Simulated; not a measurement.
# Ti2W3: a closer look at a trial structure, part 3 of 3

The task, for Ti2W3: compute bands, density of states and charges, tighten the relaxation and test it by its phonons.

DFT PBE, scalar-relativistic, plane waves, PAW. The steps go on from the part before.

## (5) Zone-centre modes

Contents of input.yaml:

```yaml
crystal:
  lattice:
    - [0.0, 2.2662775882, 11.2531733352]
    - [1.5889701549, 0.0, 11.2531733352]
    - [1.5889701549, 2.2662775882, 0.0]
  atoms:
    - { symbol: Ti, position: [0.900116935, 0.900116935, 0.099883065] }
    - { symbol: Ti, position: [0.099883065, 0.099883065, 0.900116935] }
    - { symbol: W, position: [0.7007760542, 0.7007760542, 0.2992239458] }
    - { symbol: W, position: [0.2992239458, 0.2992239458, 0.7007760542] }
    - { symbol: W, position: [0.5, 0.5, 0.5] }
basis:
  ecutwfc: 420
kpoints:
  mp_grid: { grid: [14, 14, 14] }
hamiltonian:
  xc: pbe
scf:
  occupations: { method: fermi_dirac, width: 0.15 }
output:
  eigenvalues: true
phonons:
  method: dfpt
  eigenvectors: true
```

Run with:

```bash
$ dft run input.yaml --threads 4 --pin off --max-ram 8192MiB --backend cpu --events-out ev --progress --plain --runs-dir out
```

The log of the run:

```text
Warning: crystal.symmetry: narrowed to the stabiliser of the run's FFT grids — unitary ops 8 → 2. A phonons.method: dfpt run fills in the rows of the dynamical matrix that it does not solve by its symmetry operations, which is exact only for operations that map its FFT grids onto themselves: filled in by any other, the frequencies could depend on the order in which like atoms are typed, or, by more than the grids' own error, on where the crystal sits among the grids' points. Excluded: 6 operations. The run can therefore solve more perturbations, solve them on more k-points, or both, and cost more. What has been solved is averaged at the end over the group as it would stand without this narrowing, so modes that an excluded operation of that group ties stay degenerate at the zone centre, at a listed wavevector and on phonons.qmesh. The frequencies solved at two wavevectors that only an excluded operation relates can part slightly; on phonons.qmesh the dispersion is of the mean of their matrices. The dense grid has 80×80×20 points. For the rotation: 6 operations, which mix axes that have unlike numbers of points; another cutoff seldom mends that. The grid is laid along the cell's vectors as typed: typing the cell on vectors that the crystal's rotations map onto one another may mend it. phonons.method: fd is no sure way round: it reduces its displacements by the same operations, its group is not narrowed and it draws no notice of that. dft run --dry-run shows the grid and draws this notice; the count of symmetry operations that it prints for the crystal is that of the run's own SCF. More: phonons.method in the input reference, under Limitations
Warning: RAYON_NUM_THREADS=4 ignored (pool sized by the plan → 4); use --threads N
band count auto-derived: 41 (N_el = 66.0; filled up to band 33; 40 by the electrons, moments and atoms)
Engine: dft, x86_64-unknown-linux-gnu
Pseudopotentials: kind: paw
Pseudopotential: Ti, paw, valence charge 12, recommended cutoff 420 eV (normal), Ti.paw
Pseudopotential: W, paw, valence charge 14, recommended cutoff 420 eV (normal), W.paw
Functional definition: PBE
  parameter kappa = 0.804
  parameter beta = 0.06672455060314922
  exchange = pbe_x(kappa = kappa, mu = beta*pi^2/3)
  correlation = pbe_c(beta = beta)
Crystal: 5 atoms, lattice volume = 81.046 Å³
Basis set: ecut = 420 eV, 1607 PW (Γ), exchange–correlation on 160×160×40 points (8 copies of the dense FFT grid, shifted against one another)
Bands: 41, of which v1, the nominal top of the filled ones, is band 33 counted from 1 (32 counted from 0)
Symmetry: 8 space group operations
k-points: 1376 of 2744 (irreducible under 1 space group operation, time reversal used)
Non-local potential: Ti, projectors of the file, l = 0: 3, l = 1: 2, l = 2: 3, l = 3: 1
Non-local potential: W, projectors of the file, l = 0: 3, l = 1: 2, l = 2: 2, l = 3: 1
PAW form: soft (Blöchl's): semilocal exchange-correlation on the pseudo side does not see the compensation charge
PAW one-centre angular grid: Ti, 590 points (default); XC on 64 Gauss nodes
PAW one-centre angular grid: W, 590 points (default); XC on 64 Gauss nodes
Initial density: superposition of atomic densities (neutral atoms: chi_scale 0, normalization atom), corrected by the library's trained network
Initial wavefunctions: pseudopotential atomic-orbital guess
Functional: x = pbe(κ = 0.804, μ = 0.2195149727645171), c = pbe(β = 0.06672455060314922)
SCF iter   1: F=—  HF=-36154.126294 eV  |F-HF|=—  |Δ(HF+E_count)|=         —  Δρ=7.32e-3  dr2=4.93e-1  ethr=1.77e-3  ⟨swp⟩=4.1  Hψ=206815  notcnv=0
preconditioner: auto → Kerker (q_TF=auto, 2.636 Å⁻¹)  [metal: Δε(μ)=0.001 eV  Ē_g=4.310 eV  σ=0.150 eV  W_gap=0.00  n_scr=24 (ndim 8)  ℏωp=21.0 eV  f_vac=0.000  D(μ)=5.56/eV (n_scr^D=66)]
SCF iter   2: F=—  HF=-36154.110764 eV  |F-HF|=—  |Δ(HF+E_count)|=   1.55e-2  Δρ=3.90e-3  dr2=1.62e-1  ethr=7.47e-4  ⟨swp⟩=1.0  Hψ=67424  notcnv=0
SCF iter   3: F=—  HF=-36154.103740 eV  |F-HF|=—  |Δ(HF+E_count)|=   7.02e-3  Δρ=5.21e-4  dr2=9.06e-4  ethr=2.45e-4  ⟨swp⟩=1.1  Hψ=56490  notcnv=0
SCF iter   4: F=—  HF=-36154.103640 eV  |F-HF|=—  |Δ(HF+E_count)|=   1.00e-4  Δρ=1.07e-4  dr2=3.03e-5  ethr=1.37e-6  ⟨swp⟩=2.0  Hψ=71833  notcnv=0
SCF iter   5: F=—  HF=-36154.103635 eV  |F-HF|=—  |Δ(HF+E_count)|=   4.66e-6  Δρ=2.86e-5  dr2=8.81e-7  ethr=4.59e-8  ⟨swp⟩=1.8  Hψ=66863  notcnv=0
SCF iter   6: F=—  HF=-36154.103693 eV  |F-HF|=—  |Δ(HF+E_count)|=   5.75e-5  Δρ=5.88e-6  dr2=3.61e-8  ethr=1.34e-9  ⟨swp⟩=2.1  Hψ=75978  notcnv=0
SCF iter   7: F=—  HF=-36154.103693 eV  |F-HF|=—  |Δ(HF+E_count)|=   1.43e-9  Δρ=1.31e-6  dr2=9.90e-10  ethr=5.47e-11  ⟨swp⟩=2.1  Hψ=85297  notcnv=0
SCF iter   8: F=—  HF=-36154.103693 eV  |F-HF|=—  |Δ(HF+E_count)|=  1.02e-10  Δρ=2.38e-7  dr2=1.28e-10  ethr=1.50e-12  ⟨swp⟩=2.0  Hψ=99676  notcnv=0
SCF iter   9: F=-36154.103693 eV  HF=-36154.103693 eV  |F-HF|=7.28e-12  |Δ(HF+E_count)|=  1.46e-11  Δρ=4.95e-8  dr2=2.49e-12  ethr=1.00e-12  ⟨swp⟩=5.1  Hψ=240244  notcnv=0
the search or the solves at the SCF's close seem to have found levels that the self-consistency loop had missed (the run counts 6). By its estimate they hold 7.17e-9 electrons. The energies and the density leave them out; if the run goes on with those levels, later outputs use occupations computed again with them
SCF 1 converged in 9 iterations: F = -36154.103693 eV  dr2 = 2.49e-12
DFPT response loops at Γ: preconditioner auto → Kerker (q_TF=auto, 2.636 Å⁻¹) (partly filled bands, converged f_vac=0.000); β = 1.00, the filter's whole step (`scf.mixing.beta` (0.50) is not read by the response loops under this deck's `scf.mixing.preconditioner`; to damp them name `kerker` or `kerker_dos`, under which they read `scf.mixing.beta`, and type it under 1.00, their step now; both keys bind the ground state too); Broyden in place of MSR1
the response loops of the zone centre start from zero, take more passes and end by a threshold: the memory limit or budget leaves too little room for the subspace of the ground state's own states beside the solves, or none could be made (phonons.method)
```

Run time: 64 min. Hardware: 4 threads of Intel Xeon at 2.50GHz (Skylake/Cascade Lake), shared host.

Time ran out before the run ended; nothing from it is used below.

## (6) Summary of results

What follows sums up all 3 parts.

| quantity | value |
| --- | --- |
| gap | none (metal) |
| states at the Fermi level | 5.62 per eV per cell |
| Bader charges | Ti +0.89, W -0.89 to -0.45 e |

In words: Bands cross the Fermi level: a metal at this level of theory. Of the projected weight within 0.25 eV of the Fermi level, the largest part is Ti 3d (58 %) and W 5d (33 %). Bader charges go up to 0.9 e. Spin-orbit coupling is left out, which matters for the bands of W.
